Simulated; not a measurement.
# Te4Pt3: a relaxation, part 2 of 4

The task: find the equilibrium cell of Te4Pt3.

DFT PBEsol, scalar-relativistic, plane waves, PAW. Earlier steps stand in the parts before.

## Step 3: Coarse relaxation

Contents of input.yaml:

```yaml
crystal:
  lattice:
    - [1.9940001493, 1.151236523, 11.79667]
    - [-1.9940001493, 1.151236523, 11.79667]
    - [0.0, -2.302473046, 11.79667]
  atoms:
    - { symbol: Te, position: [0.443, 0.443, 0.443] }
    - { symbol: Te, position: [0.557, 0.557, 0.557] }
    - { symbol: Te, position: [0.295, 0.295, 0.295] }
    - { symbol: Te, position: [0.705, 0.705, 0.705] }
    - { symbol: Pt, position: [0.0, 0.0, 0.0] }
    - { symbol: Pt, position: [0.146, 0.146, 0.146] }
    - { symbol: Pt, position: [0.854, 0.854, 0.854] }
basis:
  ecutwfc: 420
kpoints:
  mp_grid: { grid: [6, 6, 6] }
hamiltonian:
  xc: pbesol
scf:
  occupations: { method: gaussian, width: 0.1 }
output:
  forces: true
  stress: true
  eigenvalues: true
relax:
  adjacent_minimum: "off"
  f_tol: 0.05
  max_steps: 80
  cell: { stress_tol: 0.5 }
```

Started as:

```bash
$ dft run input.yaml --threads 4 --pin off --max-ram 9216MiB --backend cpu --events-out ev --progress --plain --runs-dir out
```

The log of the run:

```text
Warning: RAYON_NUM_THREADS=4 ignored (pool sized by the plan → 4); use --threads N
basis.fft_grid_basis auto: the FFT boxes are laid along the combinations [[1, 0, -1], [0, 1, -1], [0, 0, 1]] of the cell's own vectors, 3.988, 3.988 and 12.019 Å long. The dense box has 27×27×81 points. Along the cell's own vectors, as sized, it would have 81×81×81, 9.00 times as many. Of the 12 symmetry operations that the crystal satisfies within crystal.symmetry.tolerance (time reversal apart; of a slab, those that keep its plane) the dense box along the cell's own vectors carries 12, and the one as laid loses 8 of those. basis.fft_grid_basis: typed keeps the cell's own vectors: state it where this run's energies or levels are differenced outside the engine with another run's, or held beside a run that keeps those vectors.
Engine: dft, aarch64-unknown-linux-gnu
Pseudopotentials: kind: paw
Pseudopotential: Te, paw, valence charge 16, recommended cutoff 420 eV (normal), Te.paw
Pseudopotential: Pt, paw, valence charge 18, recommended cutoff 420 eV (normal), Pt.paw
Functional definition: PBEsol
  exchange = pbesol_x
  correlation = pbesol_c
Crystal: 7 atoms, lattice volume = 162.480 Å³
Basis set: ecut = 420 eV, 3183 PW (Γ), FFT grids on a1−a3, a2−a3, a3, exchange–correlation on 54×54×162 points (8 copies of the dense FFT grid, shifted against one another)
Bands: 71, of which v1, the nominal top of the filled ones, is band 59 counted from 1 (58 counted from 0)
Symmetry: 12 space group operations
Space group: R-3m (ITA 166), of the structure as read, at distance tolerance 5.5e-5 Å
k-points: 32 of 216
Non-local potential: Te, projectors of the file, l = 0: 2, l = 1: 2, l = 2: 2, l = 3: 2
Non-local potential: Pt, projectors of the file, l = 0: 3, l = 1: 2, l = 2: 2, l = 3: 1
PAW form: soft (Blöchl's): semilocal exchange-correlation on the pseudo side does not see the compensation charge
PAW frozen core: Te, regenerated for the run's functional, and the local potential with it (the file was generated under x = pbe(κ = 0.804, μ = 0.2195149727645171), c = pbe(β = 0.06672455060314922))
PAW frozen core: Pt, regenerated for the run's functional, and the local potential with it (the file was generated under x = pbe(κ = 0.804, μ = 0.2195149727645171), c = pbe(β = 0.06672455060314922))
PAW one-centre angular grid: Te, 590 points (default); XC on 64 Gauss nodes
PAW one-centre angular grid: Pt, 590 points (default); XC on 64 Gauss nodes
Initial density: superposition of atomic densities (neutral atoms: chi_scale 0, normalization atom), corrected by the library's trained network
Initial wavefunctions: pseudopotential atomic-orbital guess
Functional: x = pbesol(κ = 0.804, μ = 0.12345679012345678), c = pbesol(β = 0.046)
SCF iter   1: F=—  HF=-64760.139017 eV  |F-HF|=—  |Δ(HF+E_count)|=         —  Δρ=4.50e-3  dr2=6.46e-2  ethr=1.77e-3  ⟨swp⟩=6.3  Hψ=8576  notcnv=0  defer=15
preconditioner: auto → LDOS  [metal: Δε(μ)=0.064 eV  Ē_g=8.756 eV  σ=0.100 eV  W_gap=0.33  n_scr=50 (ndim 8)  ℏωp=21.4 eV  f_vac=0.013  D(μ)=2.36/eV (n_scr^D=6)  β→1.0]
SCF iter   2: F=—  HF=-64760.138746 eV  |F-HF|=—  |Δ(HF+E_count)|=   2.70e-4  Δρ=4.07e-3  dr2=3.68e-2  ethr=5.47e-5  ⟨swp⟩=2.0  Hψ=4616  notcnv=0  defer=176
preconditioner: auto → Kerker (q_TF=auto, 2.587 Å⁻¹)  [metal: Δε(μ)=0.076 eV  Ē_g=8.767 eV  σ=0.100 eV  W_gap=0.39  n_scr=50 (ndim 8)  ℏωp=21.4 eV  f_vac=0.010  D(μ)=2.36/eV (n_scr^D=6)  β→0.5]
SCF iter   3: F=—  HF=-64760.127159 eV  |F-HF|=—  |Δ(HF+E_count)|=   1.16e-2  Δρ=8.78e-4  dr2=2.39e-3  ethr=3.12e-5  ⟨swp⟩=2.0  Hψ=3607  notcnv=0  defer=176
SCF iter   4: F=—  HF=-64760.127104 eV  |F-HF|=—  |Δ(HF+E_count)|=   5.50e-5  Δρ=2.51e-4  dr2=4.27e-4  ethr=2.02e-6  ⟨swp⟩=1.2  Hψ=2098  notcnv=0  defer=176
SCF iter   5: F=—  HF=-64760.127074 eV  |F-HF|=—  |Δ(HF+E_count)|=   2.94e-5  Δρ=8.15e-5  dr2=5.84e-5  ethr=3.62e-7  ⟨swp⟩=2.3  Hψ=2644  notcnv=0  defer=176
SCF iter   6: F=—  HF=-64760.127080 eV  |F-HF|=—  |Δ(HF+E_count)|=   5.75e-6  Δρ=3.35e-5  dr2=3.45e-6  ethr=4.95e-8  ⟨swp⟩=2.0  Hψ=2810  notcnv=0  defer=168
SCF iter   7: F=—  HF=-64760.127080 eV  |F-HF|=—  |Δ(HF+E_count)|=   1.83e-7  Δρ=1.33e-5  dr2=5.83e-7  ethr=2.93e-9  ⟨swp⟩=2.6  Hψ=3757  notcnv=0  defer=168
SCF iter   8: F=-64760.127080 eV  HF=-64760.127080 eV  |F-HF|=2.34e-9  |Δ(HF+E_count)|=   7.20e-9  Δρ=3.71e-6  dr2=3.48e-8  ethr=8.47e-11  ⟨swp⟩=11.0  Hψ=10560  notcnv=0
SCF 1 converged in 8 iterations: F = -64760.127080 eV  dr2 = 3.48e-8
relax step   1: F+E_penalty+E_count = -64760.12707966 eV  Δ(F+E_penalty+E_count) = +0.000e0 eV  max|allowed force component| = 7.374e-1 eV/Å  Δτ_max = 0.0000 Å  P = -1.214 GPa  Ω = 162.480 Å³  (8 SCF iters, dr2 threshold 1.00e-7 eV, accepted)
Crystal: 7 atoms, lattice volume = 162.562 Å³
Initial density: handed on by an earlier stage of this run
Initial wavefunctions: those handed on with the density
iter 1 solved again at ethr=5.72e-5 eV; its pass at ethr=3.10e-3 eV (dr2=6.74e-2 eV) is discarded
SCF iter   1: F=—  HF=-64760.109589 eV  |F-HF|=—  |Δ(HF+E_count)|=         —  Δρ=7.38e-3  dr2=6.12e-2  ethr=5.72e-5  ⟨swp⟩=1.9  Hψ=10003  notcnv=0
preconditioner: auto → LDOS  [metal: Δε(μ)=0.099 eV  Ē_g=8.956 eV  σ=0.100 eV  W_gap=0.43  n_scr=50 (ndim 8)  ℏωp=21.4 eV  f_vac=0.016  D(μ)=1.71/eV (n_scr^D=4)  β→1.0]
SCF iter   2: F=—  HF=-64760.109495 eV  |F-HF|=—  |Δ(HF+E_count)|=   9.47e-5  Δρ=3.15e-3  dr2=4.00e-2  ethr=5.18e-5  ⟨swp⟩=2.0  Hψ=4211  notcnv=0
SCF iter   3: F=—  HF=-64760.100427 eV  |F-HF|=—  |Δ(HF+E_count)|=   9.07e-3  Δρ=1.40e-3  dr2=5.60e-3  ethr=3.39e-5  ⟨swp⟩=2.0  Hψ=3846  notcnv=0
SCF iter   4: F=—  HF=-64760.099278 eV  |F-HF|=—  |Δ(HF+E_count)|=   1.15e-3  Δρ=3.44e-4  dr2=3.42e-4  ethr=4.74e-6  ⟨swp⟩=2.0  Hψ=2930  notcnv=0
SCF iter   5: F=—  HF=-64760.099237 eV  |F-HF|=—  |Δ(HF+E_count)|=   4.12e-5  Δρ=6.54e-5  dr2=5.46e-6  ethr=2.90e-7  ⟨swp⟩=2.0  Hψ=3047  notcnv=0
SCF iter   6: F=-64760.099237 eV  HF=-64760.099237 eV  |F-HF|=5.07e-8  |Δ(HF+E_count)|=   2.89e-7  Δρ=2.08e-5  dr2=4.82e-7  ethr=5.93e-10  ⟨swp⟩=7.8  Hψ=11080  notcnv=0
SCF 2 converged in 6 iterations: F = -64760.099237 eV  dr2 = 4.82e-7
relax step   2: F+E_penalty+E_count = -64760.09923703 eV  Δ(F+E_penalty+E_count) = +2.784e-2 eV  max|allowed force component| = 9.267e-1 eV/Å  Δτ_max = 0.1947 Å  P = +2.606 GPa  Ω = 162.562 Å³  energy of the carried Pulay correction = -2.233e-5 eV  (6 SCF iters, dr2 threshold 7.00e-7 eV, rejected (line search))
Crystal: 7 atoms, lattice volume = 163.218 Å³
Basis set: ecut = 420 eV, 3207 PW (Γ), FFT grids on a1−a3, a2−a3, a3, exchange–correlation on 54×54×162 points (8 copies of the dense FFT grid, shifted against one another)
iter 1 solved again at ethr=1.63e-5 eV; its pass at ethr=3.10e-3 eV (dr2=1.92e-2 eV) is discarded
SCF iter   1: F=—  HF=-64760.196733 eV  |F-HF|=—  |Δ(HF+E_count)|=         —  Δρ=4.17e-3  dr2=2.48e-2  ethr=1.63e-5  ⟨swp⟩=2.1  Hψ=9846  notcnv=0
preconditioner: auto → LDOS  [metal: Δε(μ)=0.038 eV  Ē_g=8.832 eV  σ=0.100 eV  W_gap=0.21  n_scr=50 (ndim 8)  ℏωp=21.4 eV  f_vac=0.012  D(μ)=2.09/eV (n_scr^D=4)  β→1.0]
SCF iter   2: F=—  HF=-64760.196744 eV  |F-HF|=—  |Δ(HF+E_count)|=   1.13e-5  Δρ=1.83e-3  dr2=1.20e-2  ethr=1.63e-5  ⟨swp⟩=2.0  Hψ=3838  notcnv=0
SCF iter   3: F=—  HF=-64760.194008 eV  |F-HF|=—  |Δ(HF+E_count)|=   2.74e-3  Δρ=8.47e-4  dr2=1.93e-3  ethr=1.02e-5  ⟨swp⟩=2.0  Hψ=3847  notcnv=0
SCF iter   4: F=—  HF=-64760.193591 eV  |F-HF|=—  |Δ(HF+E_count)|=   4.16e-4  Δρ=1.73e-4  dr2=8.36e-5  ethr=1.64e-6  ⟨swp⟩=2.0  Hψ=2922  notcnv=0
SCF iter   5: F=—  HF=-64760.193569 eV  |F-HF|=—  |Δ(HF+E_count)|=   2.23e-5  Δρ=4.27e-5  dr2=3.17e-6  ethr=7.08e-8  ⟨swp⟩=2.0  Hψ=3790  notcnv=0
SCF iter   6: F=—  HF=-64760.193565 eV  |F-HF|=—  |Δ(HF+E_count)|=   3.77e-6  Δρ=1.20e-5  dr2=1.93e-7  ethr=2.69e-9  ⟨swp⟩=2.0  Hψ=3974  notcnv=0
SCF iter   7: F=—  HF=-64760.193565 eV  |F-HF|=—  |Δ(HF+E_count)|=   2.58e-8  Δρ=3.74e-6  dr2=1.05e-8  ethr=1.64e-10  ⟨swp⟩=2.0  Hψ=3313  notcnv=0
SCF iter   8: F=-64760.193565 eV  HF=-64760.193565 eV  |F-HF|=3.35e-10  |Δ(HF+E_count)|=   8.86e-9  Δρ=8.01e-7  dr2=5.25e-10  ethr=5.93e-12  ⟨swp⟩=6.1  Hψ=8541  notcnv=0
SCF 3 converged in 8 iterations: F = -64760.193565 eV  dr2 = 5.25e-10
relax step   3: F+E_penalty+E_count = -64760.19356511 eV  Δ(F+E_penalty+E_count) = -6.649e-2 eV  max|allowed force component| = 9.967e-2 eV/Å  Δτ_max = 0.0887 Å  P = -0.131 GPa  Ω = 163.218 Å³  energy of the carried Pulay correction = -1.999e-4 eV  (8 SCF iters, accepted)
Crystal: 7 atoms, lattice volume = 163.124 Å³
Basis set: ecut = 420 eV, 3219 PW (Γ), FFT grids on a1−a3, a2−a3, a3, exchange–correlation on 54×54×162 points (8 copies of the dense FFT grid, shifted against one another)
iter 1 solved again at ethr=3.08e-7 eV; its pass at ethr=3.10e-3 eV (dr2=3.63e-4 eV) is discarded
SCF iter   1: F=—  HF=-64760.194647 eV  |F-HF|=—  |Δ(HF+E_count)|=         —  Δρ=5.15e-4  dr2=2.43e-4  ethr=3.08e-7  ⟨swp⟩=3.0  Hψ=10426  notcnv=0
preconditioner: auto → LDOS  [metal: Δε(μ)=0.035 eV  Ē_g=8.834 eV  σ=0.100 eV  W_gap=0.19  n_scr=50 (ndim 8)  ℏωp=21.4 eV  f_vac=0.012  D(μ)=2.06/eV (n_scr^D=4)  β→1.0]
SCF iter   2: F=—  HF=-64760.194630 eV  |F-HF|=—  |Δ(HF+E_count)|=   1.67e-5  Δρ=1.26e-4  dr2=3.38e-5  ethr=2.06e-7  ⟨swp⟩=2.0  Hψ=3837  notcnv=0
SCF iter   3: F=—  HF=-64760.194623 eV  |F-HF|=—  |Δ(HF+E_count)|=   6.96e-6  Δρ=6.65e-5  dr2=1.01e-5  ethr=2.86e-8  ⟨swp⟩=2.0  Hψ=3948  notcnv=0
SCF iter   4: F=-64760.194620 eV  HF=-64760.194620 eV  |F-HF|=1.05e-7  |Δ(HF+E_count)|=   3.25e-6  Δρ=8.77e-6  dr2=1.37e-7  ethr=5.26e-10  ⟨swp⟩=5.0  Hψ=11148  notcnv=0
SCF 4 converged in 4 iterations: F = -64760.194620 eV  dr2 = 1.37e-7
relax step   4: F+E_penalty+E_count = -64760.19461980 eV  Δ(F+E_penalty+E_count) = -1.055e-3 eV  max|allowed force component| = 2.538e-2 eV/Å  Δτ_max = 0.0063 Å  P = -0.120 GPa  Ω = 163.124 Å³  energy of the carried Pulay correction = -1.745e-4 eV  (4 SCF iters, dr2 threshold 6.21e-7 eV, accepted)
Initial wavefunctions: pseudopotential atomic-orbital guess (no wavefunctions were taken with the density)
iter 1 solved again at ethr=1.25e-7 eV; its pass at ethr=3.10e-3 eV (dr2=1.47e-4 eV) is discarded
SCF iter   1: F=—  HF=-64760.194688 eV  |F-HF|=—  |Δ(HF+E_count)|=         —  Δρ=1.42e-4  dr2=8.25e-7  ethr=1.25e-7  ⟨swp⟩=4.0  Hψ=14454  notcnv=0
preconditioner: auto → LDOS  [metal: Δε(μ)=0.034 eV  Ē_g=8.835 eV  σ=0.100 eV  W_gap=0.19  n_scr=50 (ndim 8)  ℏωp=21.4 eV  f_vac=0.012  D(μ)=2.06/eV (n_scr^D=4)  β→1.0]
SCF iter   2: F=—  HF=-64760.194812 eV  |F-HF|=—  |Δ(HF+E_count)|=   1.25e-4  Δρ=9.00e-6  dr2=1.83e-7  ethr=7.00e-10  ⟨swp⟩=2.0  Hψ=4074  notcnv=0
SCF iter   3: F=—  HF=-64760.194812 eV  |F-HF|=—  |Δ(HF+E_count)|=   3.90e-8  Δρ=7.56e-6  dr2=1.44e-7  ethr=1.55e-10  ⟨swp⟩=2.0  Hψ=4065  notcnv=0
SCF iter   4: F=—  HF=-64760.194812 eV  |F-HF|=—  |Δ(HF+E_count)|=   8.48e-9  Δρ=2.83e-6  dr2=1.80e-8  ethr=1.22e-10  ⟨swp⟩=2.0  Hψ=2483  notcnv=0
SCF iter   5: F=-64760.194812 eV  HF=-64760.194812 eV  |F-HF|=7.86e-10  |Δ(HF+E_count)|=   4.27e-9  Δρ=6.61e-7  dr2=9.74e-10  ethr=5.93e-12  ⟨swp⟩=6.5  Hψ=8327  notcnv=0
SCF 5 converged in 5 iterations: F = -64760.194812 eV  dr2 = 9.74e-10
relax step   5: F+E_penalty+E_count = -64760.19481220 eV  Δ(F+E_penalty+E_count) = -1.924e-4 eV  max|allowed force component| = 2.525e-2 eV/Å  Δτ_max = 0.0000 Å  P = -0.120 GPa  Ω = 163.124 Å³  stress off target by 1.79e-1 GPa  SCF on the basis re-selected at this cell (its energy is not comparable with the rows above)  (5 SCF iters)
basis re-selected at this cell: Δ(F+E_penalty+E_count) = -1.924e-4 eV, ΔP = -0.000 GPa vs the last step (what re-selecting the basis moved, of the pressure what is left beyond the Pulay correction that the steps carried, after the strain that the cell walked since its last selection, with what the two solves' SCF thresholds leave and, on support functions, any second-order correction that the steps lacked; it is no measure of the basis error at this ecutwfc). This SCF's stress stands 1.79e-1 GPa from its target on what of the cell is left free (relax.cell.stress_tol is 5.00e-1 GPa) and its largest allowed force component is 2.52e-2 eV/Å (relax.f_tol is 5.00e-2 eV/Å): within both
SCF converged after 5 iterations
Free energy (F): -64760.194812 eV
Harris-Foulkes:  -64760.194812 eV  (|F-HF|=7.86e-10)
Internal energy: -64760.184527 eV  (E = F + TS)
E sigma→0 (E₀):  -64760.189670 eV
Entropy (-TS):   -0.010285 eV (-1.469 meV/atom)
Fermi energy:    14.097256 eV
--- Per-component energies (eV) ---
  E_band       = -1630.375893
  E_kinetic    = 2644.307574
  E_local      = -11665.237859  (includes V_loc(G=0)·N_el)
  E_nonlocal   = -623.531925
  E_hartree    = 5870.449878
  E_xc         = -1277.987570
  E_vxc        = -1328.619905  (∫ρ·V_xc dr)
  E_paw        = -46290.169172  (= ΣΔE_a)
  E_vpaw       = -2398.195470  (= ΣTr[D̂ρ^β])
  E_aug_tail   = -0.000048  (compensation charges beyond the density's cutoff)
  E_ewald      = -13420.375609
  E_core_change = 2.360204  (= ΣΔE_core)
  E_smearing   = -0.010285  (= −TS)
  E_closure    = -0.000000  (closes the sum)
  Σ components = -64760.194812   (vs F -64760.194812, Δ=0.00e0)
--- Forces (eV/Å), atoms counted from 1 ---
  atom   1  Te     0.00000000     0.00000000     0.01008578
  atom   2  Te    -0.00000000    -0.00000000    -0.01008578
  atom   3  Te     0.00000000    -0.00000000     0.01187925
  atom   4  Te     0.00000000     0.00000000    -0.01187925
  atom   5  Pt    -0.00000000    -0.00000000     0.00000000
  atom   6  Pt     0.00000000     0.00000000    -0.02524976
  atom   7  Pt    -0.00000000    -0.00000000     0.02524976
  max |Σ_I F_I| component: 3.47e-18 eV/Å
--- Stress (GPa, compression-positive) ---
       -0.179148      -0.000000       0.000000
       -0.000000      -0.179148       0.000000
        0.000000       0.000000      -0.003116
  P = ⅓ Tr σ = -0.1205 GPa (-1.205 kbar)
--- Band table (eV; the first three rows and the last of 32) ---
  k-point 0: bands = ["-84.9635", "-84.3390", "-84.3169", "-39.1839", "-39.1839", "-39.0988", "-38.6585", "-38.6585", "-38.5209", "-38.5209", "-38.4652", "-38.3692", "-23.2076", "-23.2076", "-23.2072", "-23.2072", "-23.1914", "-23.1914", "-23.1902", "-23.1902", "-23.1860", "-23.1860", "-23.1832", "-23.1825", "-23.1822", "-23.1822", "-23.1821", "-23.1821", "-23.1810", "-23.1785", "-23.1751", "-23.1751", "0.3746", "1.2862", "1.4588", "3.0556", "7.3175", "8.5365", "8.5365", "8.6044", "8.6044", "9.1776", "9.1776", "9.2216", "9.5030", "10.4312", "10.4312", "11.0407", "11.0407", "12.0721", "12.1961", "12.1961", "12.3308", "12.4146", "13.5146", "13.5146", "14.7621", "14.7621", "15.3384", "16.1240", "16.1240", "16.3722", "16.3744", "16.3744", "17.4613", "18.8847", "19.0145", "19.7017", "19.9649", "19.9649", "20.4897"]
  k-point 1: bands = ["-84.9635", "-84.3377", "-84.3182", "-39.1848", "-39.1842", "-39.0987", "-38.6626", "-38.6579", "-38.5445", "-38.5172", "-38.4430", "-38.3698", "-23.2076", "-23.2074", "-23.2071", "-23.2067", "-23.1914", "-23.1913", "-23.1904", "-23.1894", "-23.1867", "-23.1851", "-23.1840", "-23.1832", "-23.1824", "-23.1822", "-23.1815", "-23.1809", "-23.1798", "-23.1776", "-23.1755", "-23.1747", "0.6718", "1.5125", "1.6640", "3.0207", "7.5956", "8.2880", "8.5267", "8.6384", "8.6926", "8.9312", "9.3997", "9.5413", "9.6584", "10.0663", "10.2966", "10.7084", "10.7636", "11.3136", "11.9717", "12.1393", "12.3879", "12.6607", "13.1721", "13.1785", "13.4108", "14.2700", "14.6343", "15.2963", "15.3938", "15.9704", "16.6424", "17.0335", "18.0000", "19.0106", "19.4331", "19.8876", "20.0263", "20.1717", "20.7625"]
  k-point 2: bands = ["-84.9634", "-84.3343", "-84.3215", "-39.1866", "-39.1847", "-39.0985", "-38.6702", "-38.6552", "-38.5766", "-38.5105", "-38.4130", "-38.3733", "-23.2078", "-23.2077", "-23.2059", "-23.2057", "-23.1925", "-23.1906", "-23.1904", "-23.1887", "-23.1874", "-23.1855", "-23.1853", "-23.1832", "-23.1815", "-23.1812", "-23.1806", "-23.1792", "-23.1779", "-23.1762", "-23.1755", "-23.1740", "1.4396", "2.0379", "2.1336", "2.8930", "7.6638", "7.8668", "8.2310", "8.5857", "8.8492", "8.9430", "9.3767", "9.8377", "10.1236", "10.1635", "10.2840", "10.3270", "10.4771", "10.8679", "11.3465", "11.7424", "11.7948", "12.1085", "12.2780", "12.2965", "12.7628", "12.9630", "13.4695", "14.6213", "15.4336", "15.5919", "16.1287", "16.9401", "17.8609", "18.4194", "18.9275", "19.1324", "21.1311", "21.3867", "21.5404"]
  k-point 31: bands = ["-84.9635", "-84.3390", "-84.3169", "-39.1839", "-39.1839", "-39.0988", "-38.6585", "-38.6585", "-38.5209", "-38.5209", "-38.4652", "-38.3692", "-23.2078", "-23.2078", "-23.2071", "-23.2071", "-23.1916", "-23.1916", "-23.1899", "-23.1899", "-23.1861", "-23.1861", "-23.1834", "-23.1827", "-23.1827", "-23.1823", "-23.1817", "-23.1817", "-23.1811", "-23.1785", "-23.1751", "-23.1751", "0.4561", "0.8941", "1.9724", "2.7913", "8.0410", "8.1697", "8.5471", "8.5471", "8.5913", "8.5913", "9.1813", "9.1813", "9.7652", "10.4298", "10.4298", "11.0433", "11.0433", "11.7836", "12.1888", "12.1888", "12.3713", "13.4379", "13.4969", "13.4969", "14.2116", "14.9579", "14.9579", "15.6083", "15.6083", "16.7793", "16.7793", "17.0569", "17.4711", "18.2688", "19.6635", "19.7642", "19.7642", "19.7691", "20.5883"]
--- Relaxed structure (4 steps of the walk, 3 accepted, 1 SCFs on fresh bases) ---
  F+E_penalty+E_count = -64760.19481220 eV   max|allowed force component| = 2.525e-2 eV/Å   (the final SCF, on the basis selected at the relaxed cell)
  cell:  # Å, volume = 163.1240 Å³
    - [2.0007448801202745, 1.1551305951172084, 11.763698942405666]
    - [-2.0007448801202745, 1.1551305951172084, 11.763698942405666]
    - [5.820679183162888e-34, -2.310261190234417, 11.763698942405666]
  atoms:
    - { symbol: Te, position: [0.4456819858711479, 0.4456819858711479, 0.4456819858711479] }
    - { symbol: Te, position: [0.5543180141288522, 0.5543180141288522, 0.5543180141288522] }
    - { symbol: Te, position: [0.29474383355020295, 0.29474383355020295, 0.29474383355020295] }
    - { symbol: Te, position: [0.7052561664497972, 0.7052561664497972, 0.7052561664497972] }
    - { symbol: Pt, position: [-2.800989764346003e-20, -2.800989764346021e-20, -2.8009897643459984e-20] }
    - { symbol: Pt, position: [0.14638409346184933, 0.14638409346184933, 0.14638409346184933] }
    - { symbol: Pt, position: [0.8536159065381507, 0.8536159065381507, 0.8536159065381507] }
```

It took 27 s on 4 threads of Arm Neoverse V1, shared host; peak memory 0.72 GiB.

Relaxation path:

```csv
step,energy from step 1 (eV/cell),largest force component (eV/Å),pressure (GPa),volume (Å³)
1,0.0000,0.7374,-1.21,162.48
2,0.0278,0.9267,2.61,162.56
3,-0.0665,0.0997,-0.13,163.22
4,-0.0675,0.0254,-0.12,163.12
5,-0.0677,0.0253,-0.12,163.12
```

Step 1 is the start. Step 5 repeats the geometry before it on a plane-wave basis chosen anew for that cell, so its energy need not be comparable with the rows above. Step 2 was tried and not accepted.

Lengths and angles in the start's conventional setting:

|  | before | after | change |
| --- | --- | --- | --- |
| a (Å) | 3.988 | 4.001 | +0.3 % |
| b (Å) | 3.988 | 4.001 | +0.3 % |
| c (Å) | 35.390 | 35.291 | -0.3 % |
| volume (Å³/atom) | 23.21 | 23.30 | +0.4 % |
| shortest distance (Å) | 2.637 | 2.604 | -1.3 % |
| space group (0.01 Å) | R-3m | R-3m | same |

Forces and stress were held to the start's 12 operations: a distortion of lower symmetry was not tested.

(Part 2 of 4 ends here.)
